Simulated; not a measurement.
**CH4As (doublet): one geometry, many settings**

What do other methods and options give for CH4As (doublet) at this geometry, and how long do they take?

Computed with an electronic-structure code, Gaussian basis. Level: the settings change from run to run.

19 further runs of the same task are left out: 1 for a known fault of the program, 7 that didn't finish, 11 set aside as unsound or not needed.

## (1) What is computed

The geometry is a PBE0/def2-TZVP stationary point (not a proven minimum). No spin-orbit coupling is included. The filled d shell of As may be among the frozen orbitals whatever the setting's name suggests; the logs give the count.

6 atoms, charge 0, spin multiplicity 2.

Atoms are counted from 1 here; the program's logs count them from 0.

Bond lengths: C1–As2 1.967 Å, C1–H3 1.091 Å, C1–H4 1.090 Å, C1–H5 1.091 Å, As2–H6 1.530 Å. Angles: As2–C1–H3 110.4°, As2–C1–H4 109.1°, As2–C1–H5 110.4°, H3–C1–H4 109.2°, H3–C1–H5 108.6°, H4–C1–H5 109.2°, C1–As2–H6 94.2°.

As a file:

| atom | x (Å) | y (Å) | z (Å) |
| --- | --- | --- | --- |
| C1 | 0.0000 | -0.0318 | 1.6307 |
| As2 | 0.0000 | 0.0268 | -0.3356 |
| H3 | -0.8863 | -0.5538 | 1.9951 |
| H4 | 0.0000 | 0.9871 | 2.0174 |
| H5 | 0.8863 | -0.5538 | 1.9951 |
| H6 | 0.0000 | -1.4949 | -0.4923 |

## (2) CCSD/6-31G

File in.yaml:

```yaml
crystal:
  periodic: [false, false, false]
  atoms:
    - {symbol: C, position_ang: [0.000000, -0.031759, 1.630734]}
    - {symbol: As, position_ang: [0.000000, 0.026825, -0.335621]}
    - {symbol: H, position_ang: [-0.886340, -0.553826, 1.995085]}
    - {symbol: H, position_ang: [0.000000, 0.987067, 2.017353]}
    - {symbol: H, position_ang: [0.886340, -0.553826, 1.995085]}
    - {symbol: H, position_ang: [0.000000, -1.494918, -0.492322]}
basis:
  gaussian: {orbitals: 6-31G}
magnetization: {spin_polarized: false, initial_magnetization: 1}
hamiltonian: {xc: {name: PBE0}}
correlation: {method: ccsd, electrons: all}
scf: {lower_state_search: light}
```

Started as:

```bash
dft run in.yaml --threads 1 --pin off --events-out ev --progress --plain --max-ram 2393MiB
```

Output:

```text
Functional definition: PBE0
  name "PBE0"
  cite "Adamo & Barone, J. Chem. Phys. 110, 6158 (1999) doi:10.1063/1.478522"
  cite "Perdew, Burke & Ernzerhof, Phys. Rev. Lett. 77, 3865 (1996) doi:10.1103/PhysRevLett.77.3865"
  parent pbe
  parameter a = 0.25
  parameter kappa = 0.804
  parameter beta = 0.06672455060314922
  exchange = (1 - a)*pbe_x(kappa = kappa, mu = beta*pi^2/3) + a*exact_x
  correlation = pbe_c(beta = beta)
505 factors; integrals over basis functions are off by at most 4.2e-4 eV
mean field evaluation 1: about -61921.1652 eV, gradient 3.4e1 eV
mean field evaluation 2: about -61921.2094 eV, gradient 3.4e1 eV
mean field evaluation 4: about -61923.8916 eV, gradient 2.5e0 eV
mean field evaluation 8: about -61923.9139 eV, gradient 1.7e-1 eV
mean field evaluation 16: about -61923.9139 eV, gradient 5.4e-6 eV
mean field -61923.91394486 eV, -2275.6618639373 hartree, gradient 5.3e-6 eV, S^2 0.750000; 0 other end points of the search recorded, 0 dependent functions left out
reference -61878.62781797 eV, -2273.9976294698 hartree; 22, 21 occupied and 24, 25 virtual orbitals, 505 factors
second order -9.54886510 eV of doubles, -0.23286620 eV of singles
cycle   1  -9.48429706 eV  change    2.9e-1 eV  update   6.5e-2
cycle   2  -9.82977092 eV  change   -3.5e-1 eV  update   2.2e-2
cycle   3  -9.85579550 eV  change   -2.6e-2 eV  update   8.9e-3
cycle   4  -9.85910419 eV  change   -3.3e-3 eV  update   2.7e-3
cycle   5  -9.86050347 eV  change   -1.4e-3 eV  update   9.9e-4
cycle   6  -9.86031439 eV  change    1.9e-4 eV  update   4.1e-4
cycle   7  -9.86027757 eV  change    3.7e-5 eV  update   1.5e-4
cycle   8  -9.86031935 eV  change   -4.2e-5 eV  update   5.4e-5
cycle   9  -9.86031774 eV  change    1.6e-6 eV  update   1.8e-5
Total energy: -61888.48813571 eV, -2274.3599894632 hartree
```

It took 7.5 s on 1 thread of Arm Neoverse N1, shared host.

From the report: correlation -9.8603 eV; T1 0.009; largest double amplitude 0.05. The orbitals are Kohn-Sham ones, so correlation energy and T1 don't compare with those on Hartree-Fock orbitals.

## (3) BCCD(T)/cc-pVDZ

Edit in.yaml of step 2 so:

```diff
@@ -10,6 +10,6 @@
 basis:
-  gaussian: {orbitals: 6-31G}
-magnetization: {spin_polarized: false, initial_magnetization: 1}
-hamiltonian: {xc: {name: PBE0}}
-correlation: {method: ccsd, electrons: all}
-scf: {lower_state_search: light}
+  gaussian: {orbitals: cc-pVDZ}
+magnetization: {spin_polarized: true, initial_magnetization: 1}
+hamiltonian: {xc: {name: B3LYP}}
+correlation: {method: bccd_t, electrons: outside_noble_gas}
+scf: {lower_state_search: off}
```

Launched as before.

Output (excerpt; [...] marks lines left out):

```text
Functional definition: B3LYP
  name "B3LYP"
  cite "Stephens, Devlin, Chabalowski & Frisch, J. Phys. Chem. 98, 11623 (1994) doi:10.1021/j100096a001"
  cite "Becke, Phys. Rev. A 38, 3098 (1988) doi:10.1103/PhysRevA.38.3098"
  cite "Lee, Yang & Parr, Phys. Rev. B 37, 785 (1988) doi:10.1103/PhysRevB.37.785"
  cite "Vosko, Wilk & Nusair, Can. J. Phys. 58, 1200 (1980) doi:10.1139/p80-159"
[...]
633 factors; integrals over basis functions are off by at most 1.2e-3 eV
[...]
mean field -61943.15088814 eV, -2276.3688085634 hartree, gradient 3.1e-6 eV, S^2 0.752768; 0 other end points of the search recorded, 0 dependent functions left out
15 core orbitals not correlated: weight in the atoms' cores, before any rotation towards them, 1.000 or more for the frozen orbitals, at most 0.000 for the correlated occupied ones
reference -61887.75022088 eV, -2274.3328715937 hartree; 7, 6 occupied and 39, 40 virtual orbitals, 633 factors
second order -6.80564010 eV of doubles, -0.22046140 eV of singles
cycle   1  -7.55752769 eV  change   -5.4e-1 eV  update   6.1e-2
[...]
cycle   9  -7.81825518 eV  change    3.8e-6 eV  update   1.3e-5
perturbative correction -0.20724625 eV, -0.0076161593 hartree
Total energy: -61895.77572231 eV, -2274.6278033313 hartree
Checks for a lower state left out: stability, starts, cluster_reference, orbital_swaps, neighbouring_geometries, increment
```

Run time: 7 s. Hardware: 1 thread of Arm Neoverse N1, shared host.

From the report: ⟨S²⟩ of the determinant 0.753 (pure doublet: 0.75); correlation -8.0255 eV; largest double amplitude 0.04.

## (4) FCI/STO-3G

Edit in.yaml of step 3 so:

```diff
@@ -10,6 +10,5 @@
 basis:
-  gaussian: {orbitals: cc-pVDZ}
-magnetization: {spin_polarized: true, initial_magnetization: 1}
-hamiltonian: {xc: {name: B3LYP}}
-correlation: {method: bccd_t, electrons: outside_noble_gas}
-scf: {lower_state_search: off}
+  gaussian: {orbitals: STO-3G}
+magnetization: {spin_polarized: false, initial_magnetization: 1}
+hamiltonian: {pseudopotentials: {relativity: none}}
+correlation: {method: fci, electrons: outside_noble_gas}
```

Launched as before.

Output:

```text
Functional definition: HF
  name "HF"
  cite "Fock, Z. Phys. 61, 126 (1930) doi:10.1007/BF01340294"
  parent pbe
  exchange = exact_x
  correlation = 0
379 factors; integrals over basis functions are off by at most 4.8e-8 eV
mean field evaluation 1: about -61197.9478 eV, gradient 8.3e0 eV
mean field evaluation 2: about -61197.9968 eV, gradient 8.2e0 eV
mean field evaluation 4: about -61198.3547 eV, gradient 6.0e-1 eV
mean field evaluation 8: about -61198.3561 eV, gradient 2.6e-6 eV
mean field -61198.35607192 eV, -2248.9981039075 hartree, gradient 3.0e-6 eV, S^2 0.750000; 0 other end points of the search recorded, 0 dependent functions left out
mean field evaluation 16: about -61198.3910 eV, gradient 6.8e-1 eV
15 core orbitals not correlated: weight in the atoms' cores, before any rotation towards them, 0.990 or more for the frozen orbitals, at most 0.008 for the correlated occupied ones
reference -61198.35607192 eV, -2248.9981039075 hartree; 7, 6 occupied and 5, 6 virtual orbitals, 379 factors
state -61201.34115614 eV, -2249.1078037292 hartree
Total energy: -61201.34115614 eV, -2249.1078037292 hartree
```

Run time: 5 s. Hardware: 1 thread of Arm Neoverse N1, shared host.

From the report: 365,904 determinants, symmetry A''.

## (5) CCSD on ROHF/cc-pVDZ

Edit in.yaml of step 4 so:

```diff
@@ -10,5 +10,4 @@
 basis:
-  gaussian: {orbitals: STO-3G}
+  gaussian: {orbitals: cc-pVDZ}
 magnetization: {spin_polarized: false, initial_magnetization: 1}
-hamiltonian: {pseudopotentials: {relativity: none}}
-correlation: {method: fci, electrons: outside_noble_gas}
+correlation: {method: ccsd, electrons: valence}
```

Launched as before.

Output (excerpt; [...] marks lines left out):

```text
Functional definition: HF
  name "HF"
  cite "Fock, Z. Phys. 61, 126 (1930) doi:10.1007/BF01340294"
  parent pbe
[...]
633 factors; integrals over basis functions are off by at most 1.2e-3 eV
[...]
mean field -61888.07345756 eV, -2274.3447503223 hartree, gradient 1.7e-6 eV, S^2 0.750000; 1 other end points of the search recorded, 0 dependent functions left out
determinant -61888.07345756 eV, -2274.3447503223 hartree, with singles and doubles -61896.20015642 eV, -2274.6434009971 hartree
determinant -61885.01133172 eV, -2274.2322192734 hartree, with singles and doubles -61893.22534778 eV, -2274.5340787961 hartree
10 core orbitals not correlated: weight in the atoms' cores, before any rotation towards them, 1.000 or more for the frozen orbitals, at most 0.000 for the correlated occupied ones
reference -61888.07345756 eV, -2274.3447503223 hartree; 12, 11 occupied and 39, 40 virtual orbitals, 633 factors
second order -7.11852866 eV of doubles, -0.06697915 eV of singles
cycle   1  -8.12662557 eV  change    7.3e-5 eV  update   2.3e-4
[...]
cycle   4  -8.12657620 eV  change   -2.7e-6 eV  update   1.6e-5
Total energy: -61896.20003375 eV, -2274.6433964892 hartree
```

Wall time 11 s (1 thread of Arm Neoverse N1, shared host).

From the report: correlation -8.1266 eV; T1 0.011; largest double amplitude 0.04.

## (6) CCSD(T) on UHF/cc-pVDZ

Edit in.yaml of step 5 so:

```diff
@@ -11,3 +11,5 @@
   gaussian: {orbitals: cc-pVDZ}
-magnetization: {spin_polarized: false, initial_magnetization: 1}
-correlation: {method: ccsd, electrons: valence}
+magnetization: {spin_polarized: true, initial_magnetization: 1}
+correlation: {method: ccsd_t, electrons: outside_noble_gas}
+accuracy: high
+output: {forces: true}
```

The command is unchanged.

Output (excerpt; [...] marks lines left out):

```text
Functional definition: HF
  name "HF"
  cite "Fock, Z. Phys. 61, 126 (1930) doi:10.1007/BF01340294"
  parent pbe
[...]
1371 factors; integrals over basis functions are off by at most 4.6e-9 eV
[...]
mean field -61888.18533584 eV, -2274.3488617733 hartree, gradient 2.8e-8 eV, S^2 0.762990; 1 other end points of the search recorded, 0 dependent functions left out
determinant -61888.18533584 eV, -2274.3488617733 hartree, with singles and doubles -61895.74032925 eV, -2274.6265026604 hartree
determinant -61885.16157720 eV, -2274.2377406929 hartree, with singles and doubles -61892.76690443 eV, -2274.5172313137 hartree
15 core orbitals not correlated: weight in the atoms' cores, before any rotation towards them, 1.000 or more for the frozen orbitals, at most 0.000 for the correlated occupied ones
reference -61888.18533584 eV, -2274.3488617733 hartree; 7, 6 occupied and 39, 40 virtual orbitals, 1371 factors
second order -6.56945980 eV of doubles, -0.00000000 eV of singles
cycle   1  -7.55495317 eV  change    4.0e-5 eV  update   2.2e-4
[...]
cycle  17  -7.55492218 eV  change   6.1e-10 eV  update  5.9e-10
perturbative correction -0.19910588 eV, -0.0073170061 hartree
[...]
Total energy: -61895.93936390 eV, -2274.6338170486 hartree
Atom 0 at     0.000000    -0.031759     1.630734 Å, force    -0.000000    -0.024333    -0.117907 eV/Å
Atom 1 at     0.000000     0.026825    -0.335621 Å, force     0.000000     0.143582    -0.471437 eV/Å
Atom 2 at    -0.886340    -0.553826     1.995085 Å, force    -0.410354    -0.236432     0.193260 eV/Å
Atom 3 at     0.000000     0.987067     2.017353 Å, force     0.000000     0.475777     0.207437 eV/Å
Atom 4 at     0.886340    -0.553826     1.995085 Å, force     0.410354    -0.236432     0.193260 eV/Å
Atom 5 at     0.000000    -1.494918    -0.492322 Å, force    -0.000000    -0.122162    -0.004611 eV/Å
Dipole moment:    -0.000000    -0.054268     0.188703 e Å
```

Run time: 45 s. Hardware: 1 thread of Arm Neoverse N1, shared host; peak memory 0.39 GiB.

From the report: ⟨S²⟩ of the determinant 0.763 (pure doublet: 0.75); correlation -7.7540 eV; T1 0.011; largest double amplitude 0.04.

## (7) All runs side by side

Where basis and cores are those of an earlier UCCSDT(Q)/cc-pVDZ run (-61895.9721 eV), and the state is the same kind, the miss against it is given.

| level | correlated | functions | energy (eV) | from UCCSDT(Q) (meV) | time |
| --- | --- | --- | --- | --- | --- |
| CCSD/6-31G (on PBE0 orbitals) | all | 46 | -61888.4881 |  | 7.5 s |
| BCCD(T)/cc-pVDZ (on B3LYP orbitals) | outside noble gas | 61 | -61895.7757 | 196.3 | 7 s |
| FCI/STO-3G | outside noble gas | 27 | -61201.3412 |  | 5 s |
| CCSD on ROHF/cc-pVDZ | valence | 61 | -61896.2000 |  | 11 s |
| CCSD(T) on UHF/cc-pVDZ | outside noble gas | 61 | -61895.9394 | 32.7 | 45 s |

## (8) What came out

| quantity | value |
| --- | --- |
| runs | 5 |
| quickest | FCI/STO-3G, 5 s |
| slowest | CCSD(T) on UHF/cc-pVDZ, 45 s |

In words: Total energies in different bases, with other cores or another treatment of relativity can't be set against each other. CCSD(T) on UHF/cc-pVDZ took 9 times as long as FCI/STO-3G; the jobs differ in more than the method. Among the correlated runs with a miss given, it spans +33 to +196 meV. Cores frozen from Kohn-Sham orbitals shift the total energy.
